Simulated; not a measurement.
Here is a calculation.

input.yaml

```yaml
crystal:
  lattice:
    - [3.8840129109, -0.0776802582, 0.0]
    - [-2.0092795325, 3.4024939786, 0.0]
    - [0.0, 0.0, 6.76957965]
  atoms:
    - { symbol: Hf, position: [0.0, 0.0, 0.98176568] }
    - { symbol: Te, position: [0.6666666667, 0.3333333333, 0.250715] }
    - { symbol: Se, position: [0.3333333333, 0.6666666667, 0.76751931] }
hamiltonian:
  xc: pbe
  pseudopotentials: { kind: paw }
kpoints:
  mp_grid: { grid: [8, 8, 4] }
scf:
  occupations: { method: fermi_dirac, width: 0.05 }
output:
  forces: true
  stress: true
  eigenvalues: true
```

Potentials or basis: built-in PAW.

The run is started by

```console
$ dft run input.yaml --threads 2 --pin off --max-ram 5632MiB --backend cpu --events-out ev --progress --plain --runs-dir out
```

Task: What does it give for the largest force?

Result: 0.328 eV/Å.

Task: Predict the pressure.

Result: 1.1 GPa.

Task: Predict the band gap on the k mesh.

Result: None (metal or under the smearing width).

Stress tensor (GPa, compression positive):
```
0.70 1.55 0.85
1.55 0.68 0.04
0.85 0.04 2.05
```

The run has no spin-orbit coupling, so splittings on Hf, Te are missing.

Timing: the PBE single point behind this (3 atoms in its input) took 15 s on 2 threads of Arm Neoverse V2, with a peak memory of 0.57 GiB. The host was shared, and the program was a development build.
